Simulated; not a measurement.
# YCl: response to strain

Aim: deform YCl (equal xx and yy strain of +2 %) and compute stress, forces and field gradients with LAPW, PAW and all-electron datasets made for the crystal.

Computed with an electronic-structure code (DFT PBEsol, scalar-relativistic, unless a step's input says otherwise).

## Step 1: The system as given

Symmetry: R-3m, No. 166, trigonal system. Conventional cell: a = 3.752 Å, b = 3.752 Å, c = 27.525 Å, α = 90.00°, β = 90.00°, γ = 120.00°. Y (site symmetry 3m) is surrounded by 3 Cl at 2.75 Å. Cl (site symmetry 3m) is surrounded by 3 Y at 2.75 Å.

Structure file:

```
Y Cl
1.0
     1.87615    1.08320    9.17500
    -1.87615    1.08320    9.17500
     0.00000   -2.16639    9.17500
Y Cl
2 2
Cartesian
  0.0000 0.0000 5.9682
  0.0000 0.0000 21.5568
  0.0000 0.0000 10.6880
  0.0000 0.0000 16.8370
```

Atoms are numbered in the order of the input: Y1, Y2, Cl3, Cl4.

## Step 2: After the deformation

Space group R-3m before, R-3m after.

## Step 3: LAPW, all electrons

input.yaml reads:

```yaml
crystal:
  lattice:
    - [1.9136736355, 1.1048599885, 9.175]
    - [-1.9136736355, 1.1048599885, 9.175]
    - [0.0, -2.2097199771, 9.175]
  atoms:
    - { symbol: "Y", position: [0.21683, 0.21683, 0.21683] }
    - { symbol: "Y", position: [0.78317, 0.78317, 0.78317] }
    - { symbol: Cl, position: [0.3883, 0.3883, 0.3883] }
    - { symbol: Cl, position: [0.6117, 0.6117, 0.6117] }
kpoints:
  mp_grid: { grid: [8, 8, 8] }
  band_path:
    path:
      - [0.0, 0.0, 0.0]
      - [0.5, 0.5, 0.5]
      - [0.8236659022, 0.1763340978, 0.5]
      - [0.5, -0.1763340978, 0.1763340978]
      - [0.5, 0.0, 0.0]
      - [0.0, 0.0, 0.0]
      - [0.3381670489, -0.3381670489, 0.0]
      - [0.6618329511, 0.0, 0.3381670489]
      - [0.5, 0.0, 0.5]
    npoints: 5
scf:
  occupations: { method: fermi_dirac, width: 0.02 }
hamiltonian:
  xc: pbesol
  pseudopotentials: { kind: all_electron, lapw: { basis_error: 0.001 } }
output:
  forces: true
  stress: true
  eigenvalues: true
```

On the command line:

```sh
dft run input.yaml --threads 1 --pin off --max-ram 4096MiB --backend cpu --events-out ev --progress --plain --runs-dir out
```

Standard output, shortened:

```text
LAPW: plane waves up to 7.093 Å⁻¹, error target 1.0e-3 eV per atom; small_component_spin mean_spin; Cl in spheres of 1.313 Å, 15 of its electrons in bands, Dirac shells []; Y in spheres of 1.471 Å, 27 of its electrons in bands, Dirac shells []
[...]
Pseudopotentials: kind: all_electron
Pseudopotential: Y, LAPW, valence charge 27, Koelling and Harmon's equation, gaussian nucleus
Pseudopotential: Cl, LAPW, valence charge 15, Koelling and Harmon's equation, gaussian nucleus
Functional definition: PBEsol
[...]
Crystal: 4 atoms, lattice volume = 116.394 Å³
Basis set: ecut = 191.70111953338792 eV, 723 PW (Γ), FFT grids on a1−a3, a2−a3, a3, exchange–correlation at level 2
Bands: 51, of which v1, the nominal top of the filled ones, is band 42 counted from 1 (41 counted from 0)
Symmetry: 12 space group operations
Space group: R-3m (ITA 166), of the structure as read, at distance tolerance 4.9e-5 Å
k-points: 65 of 512
[...]
SCF iter   1: F=—  HF=-209216.459939 eV  |F-HF|=—  |Δ(HF+E_count)|=         —  Δρ=2.09e-2  dr2=1.72e0  ethr=2.05e-3  ⟨swp⟩=2.0  Hψ=20105  notcnv=0
[...]
the basis was enlarged: its passes take 576.0 KiB over the memory plan, 1 of 1 planned eigensolver slots
[...]
SCF iter  11: F=-209216.015974 eV  HF=-209216.015974 eV  |F-HF|=4.21e-8  |Δ(HF+E_count)|=   5.19e-8  Δρ=1.53e-5  dr2=8.53e-8  ethr=6.75e-10  ⟨swp⟩=3.0  Hψ=10119  notcnv=0
[...]
NSCF: frozen V_eff on 41 k-points
SCF converged after 11 iterations
Free energy (F): -209216.015974 eV
[...]
E sigma→0 (E₀):  -209216.004444 eV
Entropy (-TS):   -0.023059 eV (-5.765 meV/atom)
Fermi energy:    8.111526 eV
[...]
--- Forces (eV/Å), atoms counted from 1 ---
  atom   1  Y      0.00000000    -0.00000000     0.32845757
  atom   2  Y     -0.00000000     0.00000000    -0.32845757
  atom   3  Cl    -0.00000000    -0.00000000     0.25009532
  atom   4  Cl     0.00000000     0.00000000    -0.25009532
[...]
--- Stress (GPa, compression-positive) ---
       -3.085911       0.000000       0.000000
        0.000000      -3.085911      -0.000000
        0.000000      -0.000000      -0.537340
  P = ⅓ Tr σ = -2.2364 GPa (-22.364 kbar)
--- Band table (eV; the first three rows and the last of 65) ---
[...]
```

Wall time 73 s (1 thread of Arm Neoverse V2, shared host); peak memory 0.6 GiB.

Read from it: pressure -2.24 GPa; no gap; largest force 0.328 eV/Å.

## Step 4: Frozen-core PAW

input.yaml reads:

```yaml
crystal:
  lattice:
    - [1.9136736355, 1.1048599885, 9.175]
    - [-1.9136736355, 1.1048599885, 9.175]
    - [0.0, -2.2097199771, 9.175]
  atoms:
    - { symbol: "Y", position: [0.21683, 0.21683, 0.21683] }
    - { symbol: "Y", position: [0.78317, 0.78317, 0.78317] }
    - { symbol: Cl, position: [0.3883, 0.3883, 0.3883] }
    - { symbol: Cl, position: [0.6117, 0.6117, 0.6117] }
kpoints:
  mp_grid: { grid: [8, 8, 8] }
scf:
  occupations: { method: fermi_dirac, width: 0.02 }
hamiltonian:
  xc: pbesol
  pseudopotentials: { kind: paw }
output:
  forces: true
  stress: true
  eigenvalues: true
  efg: { contact_densities: true }
```

On the command line:

```sh
dft run input.yaml --threads 1 --pin off --max-ram 4096MiB --backend cpu --events-out ev --progress --plain --runs-dir out
```

Standard output:

```text
basis.fft_grid_basis auto: the FFT boxes are laid along the combinations [[1, 0, -1], [0, 1, -1], [0, 0, 1]] of the cell's own vectors, 3.827, 3.827 and 9.437 Å long. The dense box has 27×27×64 points. Along the cell's own vectors, as sized, it would have 64×64×64, 5.62 times as many. Of the 12 symmetry operations that the crystal satisfies within crystal.symmetry.tolerance (time reversal apart; of a slab, those that keep its plane) the dense box along the cell's own vectors carries 12, and the one as laid loses 8 of those. basis.fft_grid_basis: typed keeps the cell's own vectors: state it where this run's energies or levels are differenced outside the engine with another run's, or held beside a run that keeps those vectors.
Y: output.efg is read without spin–orbit coupling, which moves field gradients at and beside such atoms by some per cent and up to a factor of two; PAW files take it under magnetization.noncollinear and magnetization.spin_orbit
Engine: dft
Pseudopotentials: kind: paw
Pseudopotential: Y, paw, valence charge 11, recommended cutoff 420 eV (normal)
Pseudopotential: Cl, paw, valence charge 7, recommended cutoff 420 eV (normal)
[... 1 set-up line as earlier in the session ...]
  exchange = pbesol_x
  correlation = pbesol_c
Crystal: 4 atoms, lattice volume = 116.394 Å³
Basis set: ecut = 420 eV, 2251 PW (Γ), FFT grids on a1−a3, a2−a3, a3, exchange–correlation on 54×54×128 points (8 copies of the dense FFT grid, shifted against one another)
Bands: 22, of which v1, the nominal top of the filled ones, is band 18 counted from 1 (17 counted from 0)
[... 2 set-up lines as earlier in the session ...]
k-points: 65 of 512
Non-local potential: Y, projectors of the file, l = 0: 3, l = 1: 2, l = 2: 2, l = 3: 1
Non-local potential: Cl, projectors of the file, l = 0: 2, l = 1: 2, l = 2: 2
PAW form: soft (Blöchl's): semilocal exchange-correlation on the pseudo side does not see the compensation charge
PAW frozen core: Y, regenerated for the run's functional, and the local potential with it (the file was generated under x = pbe(κ = 0.804, μ = 0.2195149727645171), c = pbe(β = 0.06672455060314922))
PAW frozen core: Cl, regenerated for the run's functional, and the local potential with it (the file was generated under x = pbe(κ = 0.804, μ = 0.2195149727645171), c = pbe(β = 0.06672455060314922))
PAW one-centre angular grid: Y, 590 points (default); XC on 64 Gauss nodes
PAW one-centre angular grid: Cl, 110 points (default); XC on 64 Gauss nodes
Initial density: superposition of atomic densities (neutral atoms: chi_scale 0, normalization atom), corrected by the library's trained network
Initial wavefunctions: pseudopotential atomic-orbital guess
Functional: x = pbesol(κ = 0.804, μ = 0.12345679012345678), c = pbesol(β = 0.046)
SCF iter   1: F=—  HF=-9717.591438 eV  |F-HF|=—  |Δ(HF+E_count)|=         —  Δρ=3.63e-3  dr2=1.83e-2  ethr=1.77e-3  ⟨swp⟩=5.9  Hψ=6405  notcnv=0
preconditioner: auto → LDOS  [metal: Δε(μ)=0.004 eV  Ē_g=5.550 eV  σ=0.020 eV  W_gap=0.04  n_scr=30 (ndim 8)  ℏωp=13.8 eV  f_vac=0.040  D(μ)=19.21/eV (n_scr^D=326)  β→1.0]
SCF iter   2: F=—  HF=-9717.589594 eV  |F-HF|=—  |Δ(HF+E_count)|=   1.84e-3  Δρ=1.38e-3  dr2=1.68e-3  ethr=5.07e-5  ⟨swp⟩=2.2  Hψ=2891  notcnv=0
SCF iter   3: F=—  HF=-9717.589732 eV  |F-HF|=—  |Δ(HF+E_count)|=   1.39e-4  Δρ=3.85e-4  dr2=2.56e-4  ethr=4.68e-6  ⟨swp⟩=2.0  Hψ=2622  notcnv=0
SCF iter   4: F=—  HF=-9717.589702 eV  |F-HF|=—  |Δ(HF+E_count)|=   3.07e-5  Δρ=1.33e-4  dr2=3.76e-5  ethr=7.11e-7  ⟨swp⟩=2.0  Hψ=2374  notcnv=0
SCF iter   5: F=—  HF=-9717.589703 eV  |F-HF|=—  |Δ(HF+E_count)|=   1.15e-6  Δρ=4.63e-5  dr2=7.55e-6  ethr=1.05e-7  ⟨swp⟩=3.0  Hψ=2864  notcnv=0
SCF iter   6: F=—  HF=-9717.589703 eV  |F-HF|=—  |Δ(HF+E_count)|=   1.80e-7  Δρ=2.28e-5  dr2=3.71e-6  ethr=2.10e-8  ⟨swp⟩=1.0  Hψ=1430  notcnv=0
SCF iter   7: F=—  HF=-9717.589702 eV  |F-HF|=—  |Δ(HF+E_count)|=   5.66e-7  Δρ=8.62e-6  dr2=3.72e-7  ethr=1.03e-8  ⟨swp⟩=2.5  Hψ=1996  notcnv=0
SCF iter   8: F=-9717.589702 eV  HF=-9717.589702 eV  |F-HF|=1.75e-8  |Δ(HF+E_count)|=   2.76e-8  Δρ=4.61e-6  dr2=2.73e-8  ethr=2.78e-10  ⟨swp⟩=5.0  Hψ=4946  notcnv=0
SCF 1 converged in 8 iterations: F = -9717.589702 eV  dr2 = 2.73e-8
SCF converged after 8 iterations
Free energy (F): -9717.589702 eV
Harris-Foulkes:  -9717.589702 eV  (|F-HF|=1.75e-8)
Internal energy: -9717.566638 eV  (E = F + TS)
E sigma→0 (E₀):  -9717.578170 eV
Entropy (-TS):   -0.023064 eV (-5.766 meV/atom)
Fermi energy:    7.042412 eV
--- Per-component energies (eV) ---
  E_band       = -318.134840
  E_kinetic    = 929.207982
  E_local      = -1961.039960  (includes V_loc(G=0)·N_el)
  E_nonlocal   = 160.254709
  E_hartree    = 647.336882
  E_xc         = -554.366040
  E_vxc        = -637.720869  (∫ρ·V_xc dr)
  E_paw        = -6830.224533  (= ΣΔE_a)
  E_vpaw       = -103.508750  (= ΣTr[D̂ρ^β])
  E_aug_tail   = 0.000194  (compensation charges beyond the density's cutoff)
  E_ewald      = -2109.190282
  E_core_change = 0.454410  (= ΣΔE_core)
  E_smearing   = -0.023064  (= −TS)
  E_closure    = -0.000000  (closes the sum)
  Σ components = -9717.589702   (vs F -9717.589702, Δ=0.00e0)
--- Forces (eV/Å), atoms counted from 1 ---
  atom   1  Y     -0.00000000    -0.00000000     0.32948589
  atom   2  Y      0.00000000     0.00000000    -0.32948589
  atom   3  Cl     0.00000000    -0.00000000     0.25155018
  atom   4  Cl    -0.00000000     0.00000000    -0.25155018
  max |Σ_I F_I| component: 5.55e-17 eV/Å
--- Stress (GPa, compression-positive) ---
       -3.088570       0.000000       0.000000
        0.000000      -3.088570      -0.000000
        0.000000      -0.000000      -0.544597
  P = ⅓ Tr σ = -2.2406 GPa (-22.406 kbar)
--- PAW observables at the nuclei: V_zz in 10²¹ V/m², potentials from the cell's mean, atoms counted from 1 ---
  atom   1  Y  V_zz =    -3.008185   η = 0.0000   by run symmetry: allowed
            electrostatic potential = -5711.477824 V   contact ρ = 443153.717564 e/Å³
  atom   2  Y  V_zz =    -3.008185   η = 0.0000   by run symmetry: allowed
            electrostatic potential = -5711.477824 V   contact ρ = 443153.717564 e/Å³
  atom   3  Cl V_zz =    -0.560129   η = 0.0000   by run symmetry: allowed
            electrostatic potential = -1775.207540 V   contact ρ = 24017.896377 e/Å³
  atom   4  Cl V_zz =    -0.560129   η = 0.0000   by run symmetry: allowed
            electrostatic potential = -1775.207540 V   contact ρ = 24017.896377 e/Å³
--- Band table (eV; the first three rows and the last of 65) ---
  k-point 0: bands = ["-35.8070", "-35.7706", "-15.9888", "-15.7216", "-15.7166", "-15.7166", "-15.6639", "-15.6639", "-9.4913", "-9.3020", "1.2240", "2.1998", "2.7334", "2.7334", "2.8514", "2.8514", "5.0104", "7.1430", "8.7043", "8.7043", "9.1033", "9.2458"]
  k-point 1: bands = ["-35.8028", "-35.7689", "-15.9703", "-15.7938", "-15.7281", "-15.7094", "-15.6802", "-15.6699", "-9.4518", "-9.2797", "1.3537", "2.2376", "2.5027", "2.5456", "2.6873", "2.8236", "5.2642", "7.0706", "8.2704", "8.7734", "9.1291", "9.3871"]
  k-point 2: bands = ["-35.7924", "-35.7653", "-15.9337", "-15.8920", "-15.8020", "-15.7549", "-15.6852", "-15.6737", "-9.3570", "-9.2281", "1.5981", "1.9149", "2.0555", "2.4172", "2.5852", "2.7432", "5.6934", "6.9883", "7.5927", "8.7829", "9.0086", "9.8065"]
  k-point 64: bands = ["-35.8070", "-35.7706", "-15.9877", "-15.7228", "-15.7166", "-15.7166", "-15.6639", "-15.6639", "-9.4729", "-9.3210", "1.3998", "1.9096", "2.7597", "2.7597", "2.8240", "2.8240", "5.3908", "6.8590", "8.6671", "8.6671", "8.9542", "9.2940"]
```

Wall time 8.9 s (1 thread of Arm Neoverse V2, shared host); peak memory 0.47 GiB.

Read from it: pressure -2.24 GPa; no gap; largest force 0.329 eV/Å; Vzz Y1 -3.01 (η = 0.00), Cl3 -0.56 (η = 0.00) (10²¹ V/m²).

(Part 1 of 2 ends here.)
